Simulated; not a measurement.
# ZrS: a line through an energy map, part 2 of 2

How does the energy of ZrS (Fm-3m, No. 225; 2 atoms in the cell) vary with length along [111] over the lengths across it, at volume per atom = 18.27 Å³?

DFT LDA, scalar-relativistic, plane waves, PAW.

### Step 6. Variant: mp_grid.grid [20, 20, 20], preconditioner kerker_dos

The COD entry's cell or inner coordinates are ideal or old and differ from later refinements, so a difference from it is no clean test against experiment.

input.yaml reads:

```yaml
crystal:
  lattice:
    - [0.0, 2.6338762256, 2.6338762256]
    - [2.6338762256, 0.0, 2.6338762256]
    - [2.6338762256, 2.6338762256, 0.0]
  atoms:
    - { symbol: Zr, position: [0.0, 0.0, 0.0] }
    - { symbol: S, position: [0.5, 0.5, 0.5] }
basis:
  ecutwfc: 420
kpoints:
  mp_grid: { grid: [20, 20, 20] }
hamiltonian:
  xc: lda
  pseudopotentials: { kind: paw, paw: { folder: soft_1 } }
scf:
  occupations: { method: gaussian, width: 0.15 }
  mixing: { preconditioner: kerker_dos }
output:
  forces: true
  eigenvalues: true
  stress: true
```

On the command line:

```sh
dft run input.yaml --threads 1 --pin off --max-ram 2048MiB --backend cpu --events-out ev --progress --plain --runs-dir out
```

The program printed:

```text
Warning: <dir> the record states the generating functional pbe (its physics header spells it `PBE`), which answers neither for hamiltonian.xc's functional nor for the lda family's — results may be inconsistent (PPs are generated against a specific XC)
Warning: <dir> the record states the generating functional pbe (its physics header spells it `PBE`), which answers neither for hamiltonian.xc's functional nor for the lda family's — results may be inconsistent (PPs are generated against a specific XC)
Warning: RAYON_NUM_THREADS=1 ignored (pool sized by the plan → 1); use --threads N
Engine: dft, x86_64-unknown-linux-gnu
Pseudopotentials: kind: paw
Pseudopotential: Zr, paw, valence charge 12, recommended cutoff 420 eV (normal), <dir>
Pseudopotential: S, paw, valence charge 6, recommended cutoff 420 eV (normal), <dir>
Functional definition: SPW92
  exchange = slater_x
  correlation = pw_c
Crystal: 2 atoms, lattice volume = 36.544 Å³
Basis set: ecut = 420 eV, 725 PW (Γ)
Bands: 13, of which v1, the nominal top of the filled ones, is band 9 counted from 1 (8 counted from 0)
Symmetry: 48 space group operations
Space group: Fm-3m (ITA 225), of the structure as read, at distance tolerance 3.3e-5 Å
k-points: 256 of 8000
Non-local potential: Zr, projectors of the file, l = 0: 3, l = 1: 2, l = 2: 2, l = 3: 1
Non-local potential: S, projectors of the file, l = 0: 2, l = 1: 2, l = 2: 1
PAW form: soft (Blöchl's): semilocal exchange-correlation on the pseudo side does not see the compensation charge
PAW frozen core: Zr, regenerated for the run's functional, and the local potential with it (the file was generated under x = pbe(κ = 0.804, μ = 0.2195149727645171), c = pbe(β = 0.06672455060314922))
PAW frozen core: S, regenerated for the run's functional, and the local potential with it (the file was generated under x = pbe(κ = 0.804, μ = 0.2195149727645171), c = pbe(β = 0.06672455060314922))
PAW one-centre angular grid: Zr, 590 points (default); XC on 64 Gauss nodes
PAW one-centre angular grid: S, 110 points (default); XC on 64 Gauss nodes
Initial density: superposition of atomic densities (chi_scale 0.1, normalization cell, long waves kept (reshape's long-wave potential 0.00 eV rms))
Initial wavefunctions: pseudopotential atomic-orbital guess
Functional: x = slater, c = lda
SCF iter   1: F=—  HF=-4950.230397 eV  |F-HF|=—  |Δ(HF+E_count)|=         —  Δρ=2.77e-2  dr2=3.64e-1  ethr=3.10e-3  ⟨swp⟩=6.1  Hψ=46207  notcnv=0
automatic band count: the SCF goes on with 17 bands, as 13 were too few: the levels above may hold too much charge
SCF iter   2: F=—  HF=-4950.145503 eV  |F-HF|=—  |Δ(HF+E_count)|=   8.49e-2  Δρ=1.25e-2  dr2=6.62e-2  ethr=2.02e-3  ⟨swp⟩=2.0  Hψ=7006  notcnv=0  defer=459
SCF iter   3: F=—  HF=-4950.124373 eV  |F-HF|=—  |Δ(HF+E_count)|=   2.11e-2  Δρ=2.26e-3  dr2=1.58e-3  ethr=3.68e-4  ⟨swp⟩=2.2  Hψ=4946  notcnv=0  defer=459
SCF iter   4: F=—  HF=-4950.123899 eV  |F-HF|=—  |Δ(HF+E_count)|=   4.74e-4  Δρ=4.59e-4  dr2=8.14e-5  ethr=8.78e-6  ⟨swp⟩=2.3  Hψ=5372  notcnv=0  defer=459
SCF iter   5: F=—  HF=-4950.123885 eV  |F-HF|=—  |Δ(HF+E_count)|=   1.33e-5  Δρ=1.08e-4  dr2=5.21e-6  ethr=4.52e-7  ⟨swp⟩=1.5  Hψ=4499  notcnv=0  defer=546
SCF iter   6: F=—  HF=-4950.123885 eV  |F-HF|=—  |Δ(HF+E_count)|=   2.11e-7  Δρ=2.56e-5  dr2=2.60e-7  ethr=2.89e-8  ⟨swp⟩=2.2  Hψ=5186  notcnv=0  defer=549
SCF iter   7: F=-4950.123885 eV  HF=-4950.123885 eV  |F-HF|=9.35e-10  |Δ(HF+E_count)|=   3.06e-8  Δρ=3.51e-6  dr2=3.45e-9  ethr=5.56e-10  ⟨swp⟩=9.9  Hψ=21767  notcnv=0
SCF 1 converged in 7 iterations: F = -4950.123885 eV  dr2 = 3.45e-9
SCF converged after 7 iterations
Free energy (F): -4950.123885 eV
Harris-Foulkes:  -4950.123885 eV  (|F-HF|=9.35e-10)
Internal energy: -4950.108817 eV  (E = F + TS)
E sigma→0 (E₀):  -4950.116351 eV
Entropy (-TS):   -0.015068 eV (-7.534 meV/atom)
Fermi energy:    14.127237 eV
--- Per-component energies (eV) ---
  E_band       = -79.420073
  E_kinetic    = 426.228978
  E_local      = -693.562089  (includes V_loc(G=0)·N_el)
  E_nonlocal   = 113.760788
  E_hartree    = 224.937677
  E_xc         = -243.735837
  E_vxc        = -268.032714  (∫ρ·V_xc dr)
  E_paw        = -3435.821794  (= ΣΔE_a)
  E_vpaw       = -107.689409  (= ΣTr[D̂ρ^β])
  E_aug_tail   = -0.000024  (compensation charges beyond the density's cutoff)
  E_ewald      = -1342.440113
  E_core_change = 0.523598  (= ΣΔE_core)
  E_smearing   = -0.015068  (= −TS)
  E_closure    = -0.000000  (closes the sum)
  Σ components = -4950.123885   (vs F -4950.123885, Δ=0.00e0)
--- Forces (eV/Å), atoms counted from 1 ---
  atom   1  Zr    -0.00000000     0.00000000    -0.00000000
  atom   2  S      0.00000000    -0.00000000    -0.00000000
  max |Σ_I F_I| component: 4.11e-30 eV/Å
--- Stress (GPa, compression-positive) ---
      -10.138577       0.000000      -0.000000
        0.000000     -10.138577       0.000000
        0.000000      -0.000000     -10.138577
  P = ⅓ Tr σ = -10.1386 GPa (-101.386 kbar)
--- Band table (eV; the first three rows and the last of 256) ---
  k-point 0: bands = ["-35.7228", "-13.7405", "-13.7405", "-13.7405", "-1.5735", "10.6647", "10.6647", "10.6647", "12.7972", "12.7972", "12.7972", "13.4510", "13.4510", "15.8448", "21.3587", "26.2478", "26.2478"]
  k-point 1: bands = ["-35.7222", "-13.7491", "-13.7413", "-13.7413", "-1.5421", "10.4561", "10.5283", "10.5283", "12.8580", "12.8580", "12.8817", "13.6232", "13.6232", "15.9969", "21.4647", "26.0156", "26.1264"]
  k-point 2: bands = ["-35.7204", "-13.7737", "-13.7434", "-13.7434", "-1.4498", "9.9501", "10.2043", "10.2043", "13.0096", "13.0096", "13.0535", "14.0833", "14.0833", "16.4160", "21.7542", "25.4598", "25.7574"]
  k-point 255: bands = ["-35.6899", "-13.9242", "-13.9242", "-13.8603", "-0.4351", "8.0898", "8.2997", "8.2997", "14.1644", "14.1644", "15.8368", "16.4057", "16.4538", "21.5677", "22.2041", "22.2041", "22.3871"]
```

Wall time 10 s (1 thread of Intel Xeon Platinum 8259CL at 2.50GHz (Skylake/Cascade Lake), shared host); peak memory 0.46 GiB.

| run | ending | energy change | pressure (GPa) | gap (eV) | force (eV/Å) | cycles | time |
| --- | --- | --- | --- | --- | --- | --- | --- |
| step 5 | converged | 0 | -10.2 | 0.00 | 0.00 | 7 | 7 s |
| variant | converged | +0.4 meV/atom | -10.1 | 0.00 | 0.00 | 7 | 10 s |

Changing the k-point mesh and mixing leaves the energy as it was (+0.4 meV/atom). Cost: 10 s against 7 s.

### Step 7. The run at (18.27 Å³, 1.095)

input.yaml reads:

```yaml
crystal:
  lattice:
    - [0.1623376698, 2.7174951173, 2.7174951173]
    - [2.7174951173, 0.1623376698, 2.7174951173]
    - [2.7174951173, 2.7174951173, 0.1623376698]
  atoms:
    - { symbol: Zr, position: [0.0, 0.0, 0.0] }
    - { symbol: S, position: [0.5, 0.5, 0.5] }
basis:
  ecutwfc: 420
kpoints:
  mp_grid: { grid: [16, 16, 16] }
hamiltonian:
  xc: lda
  pseudopotentials: { kind: paw, paw: { folder: soft_1 } }
scf:
  occupations: { method: gaussian, width: 0.15 }
output:
  forces: true
  stress: true
  eigenvalues: true
```

On the command line:

```sh
dft run input.yaml --threads 1 --pin off --max-ram 2048MiB --backend cpu --events-out ev --progress --plain --runs-dir out
```

The program printed (excerpt; [...] marks lines left out):

```text
Warning: <dir> the record states the generating functional pbe (its physics header spells it `PBE`), which answers neither for hamiltonian.xc's functional nor for the lda family's — results may be inconsistent (PPs are generated against a specific XC)
[...]
Warning: RAYON_NUM_THREADS=1 ignored (pool sized by the plan → 1); use --threads N
[...]
Pseudopotentials: kind: paw
Pseudopotential: Zr, paw, valence charge 12, recommended cutoff 420 eV (normal), <dir>
Pseudopotential: S, paw, valence charge 6, recommended cutoff 420 eV (normal), <dir>
Functional definition: SPW92
[...]
Crystal: 2 atoms, lattice volume = 36.544 Å³
Basis set: ecut = 420 eV, 707 PW (Γ)
Bands: 13, of which v1, the nominal top of the filled ones, is band 9 counted from 1 (8 counted from 0)
Symmetry: 12 space group operations
Space group: R-3m (ITA 166), of the structure as read, at distance tolerance 3.3e-5 Å
k-points: 417 of 4096
[...]
SCF iter   1: F=—  HF=-4950.213728 eV  |F-HF|=—  |Δ(HF+E_count)|=         —  Δρ=2.85e-2  dr2=4.10e-1  ethr=3.10e-3  ⟨swp⟩=6.1  Hψ=75358  notcnv=0
[...]
SCF iter   7: F=-4950.092932 eV  HF=-4950.092932 eV  |F-HF|=1.27e-10  |Δ(HF+E_count)|=   4.01e-8  Δρ=2.82e-6  dr2=1.95e-9  ethr=5.56e-10  ⟨swp⟩=10.0  Hψ=35610  notcnv=0
[...]
SCF converged after 7 iterations
Free energy (F): -4950.092932 eV
[...]
E sigma→0 (E₀):  -4950.084805 eV
Entropy (-TS):   -0.016256 eV (-8.128 meV/atom)
Fermi energy:    14.102450 eV
[...]
--- Forces (eV/Å), atoms counted from 1 ---
  atom   1  Zr     0.00000000    -0.00000000     0.00000000
  atom   2  S      0.00000000     0.00000000    -0.00000000
[...]
--- Stress (GPa, compression-positive) ---
       -9.991753      -1.399230      -1.399230
       -1.399230      -9.991753      -1.399230
       -1.399230      -1.399230      -9.991753
  P = ⅓ Tr σ = -9.9918 GPa (-99.918 kbar)
--- Band table (eV; the first three rows and the last of 417) ---
  k-point 0: bands = ["-35.7347", "-13.8255", "-13.7067", "-13.7067", "-1.5702", "10.3286", "10.8844", "10.8844", "12.1820", "13.0646", "13.0646", "13.5522", "13.5522", "15.9331", "21.4284", "25.9136", "26.1677"]
[...]
```

Run time: 17 s. Hardware: 1 thread of Intel Xeon Platinum 8259CL at 2.50GHz (Skylake/Cascade Lake), shared host; peak memory 0.54 GiB.

On the map this point reads 62 meV/atom.

### Step 8. Point (18.27 Å³, 1.200)

Edit input.yaml of step 7 so:

```diff
@@ -2,5 +2,5 @@
   lattice:
-    - [0.1623376698, 2.7174951173, 2.7174951173]
-    - [2.7174951173, 0.1623376698, 2.7174951173]
-    - [2.7174951173, 2.7174951173, 0.1623376698]
+    - [0.3298520248, 2.8086999068, 2.8086999068]
+    - [2.8086999068, 0.3298520248, 2.8086999068]
+    - [2.8086999068, 2.8086999068, 0.3298520248]
   atoms:
```

On the command line:

```sh
dft run input.yaml --threads 1 --pin off --max-ram 2048MiB --backend cpu --events-out ev --progress --plain --runs-dir out
```

The program printed (excerpt; [...] marks lines left out):

```text
Warning: <dir> the record states the generating functional pbe (its physics header spells it `PBE`), which answers neither for hamiltonian.xc's functional nor for the lda family's — results may be inconsistent (PPs are generated against a specific XC)
[...]
Warning: RAYON_NUM_THREADS=1 ignored (pool sized by the plan → 1); use --threads N
[...]
Pseudopotentials: kind: paw
Pseudopotential: Zr, paw, valence charge 12, recommended cutoff 420 eV (normal), <dir>
Pseudopotential: S, paw, valence charge 6, recommended cutoff 420 eV (normal), <dir>
Functional definition: SPW92
[...]
Crystal: 2 atoms, lattice volume = 36.544 Å³
Basis set: ecut = 420 eV, 713 PW (Γ)
Bands: 13, of which v1, the nominal top of the filled ones, is band 9 counted from 1 (8 counted from 0)
Symmetry: 12 space group operations
Space group: R-3m (ITA 166), of the structure as read, at distance tolerance 3.3e-5 Å
k-points: 417 of 4096
[...]
SCF iter   1: F=—  HF=-4950.194699 eV  |F-HF|=—  |Δ(HF+E_count)|=         —  Δρ=3.11e-2  dr2=5.73e-1  ethr=3.10e-3  ⟨swp⟩=6.1  Hψ=75573  notcnv=0  defer=2
[...]
SCF iter   7: F=-4950.021838 eV  HF=-4950.021838 eV  |F-HF|=1.76e-10  |Δ(HF+E_count)|=   3.85e-8  Δρ=2.88e-6  dr2=2.04e-9  ethr=5.56e-10  ⟨swp⟩=10.1  Hψ=37110  notcnv=0
[...]
SCF converged after 7 iterations
Free energy (F): -4950.021838 eV
[...]
E sigma→0 (E₀):  -4950.012883 eV
Entropy (-TS):   -0.017909 eV (-8.954 meV/atom)
Fermi energy:    13.993144 eV
[...]
--- Forces (eV/Å), atoms counted from 1 ---
  atom   1  Zr     0.00000000    -0.00000000     0.00000000
  atom   2  S      0.00000000     0.00000000    -0.00000000
[...]
--- Stress (GPa, compression-positive) ---
       -9.558145      -1.745640      -1.745640
       -1.745640      -9.558145      -1.745640
       -1.745640      -1.745640      -9.558145
  P = ⅓ Tr σ = -9.5581 GPa (-95.581 kbar)
--- Band table (eV; the first three rows and the last of 417) ---
  k-point 0: bands = ["-35.7620", "-13.9178", "-13.6731", "-13.6731", "-1.5646", "9.9979", "11.2079", "11.2079", "11.6114", "13.2373", "13.2373", "13.8592", "13.8592", "16.1602", "21.6012", "25.2441", "25.8610"]
[...]
```

Wall time 28 s (1 thread of Intel Xeon Platinum 8259CL at 2.50GHz (Skylake/Cascade Lake), shared host); peak memory 0.55 GiB.

That is 98 meV/atom from the zero.

### Step 9. Results

This closing draws on all 2 parts.

| length along [111] over the lengths across it, relative to the cubic cell | step | energy (meV/atom) | slope (meV/atom per unit) | pressure (GPa) |
| --- | --- | --- | --- | --- |
| 0.834 | 3 | 115 | −864 | −9.97 |
| 0.913 | 4 | 64 | −419 | −10.05 |
| 1.000 | 5 | 46 | 0 | −10.16 |
| 1.095 | 7 | 62 | 291 | −9.99 |
| 1.200 | 8 | 98 | 332 | −9.56 |

Energies count from the relaxed crystal. Slopes come from the forces (and the stress, where the cell changes), not from differences of energies.

| run | outcome |
| --- | --- |
| step 6, run with mp_grid.grid [20, 20, 20], preconditioner kerker_dos (against step 5) | +0.4 meV/atom |

Along the line the energy is lowest at 1.000, 46 meV/atom from the zero. A fit to energies and slopes at the lowest point and its two neighbours puts the minimum at 1.0000, with a curvature of about 4200 meV/atom per (unit)². The highest point computed, at 0.834, lies 69 meV/atom above the lowest. This is one cut through a surface in two coordinates; the map's lowest point lies off it.
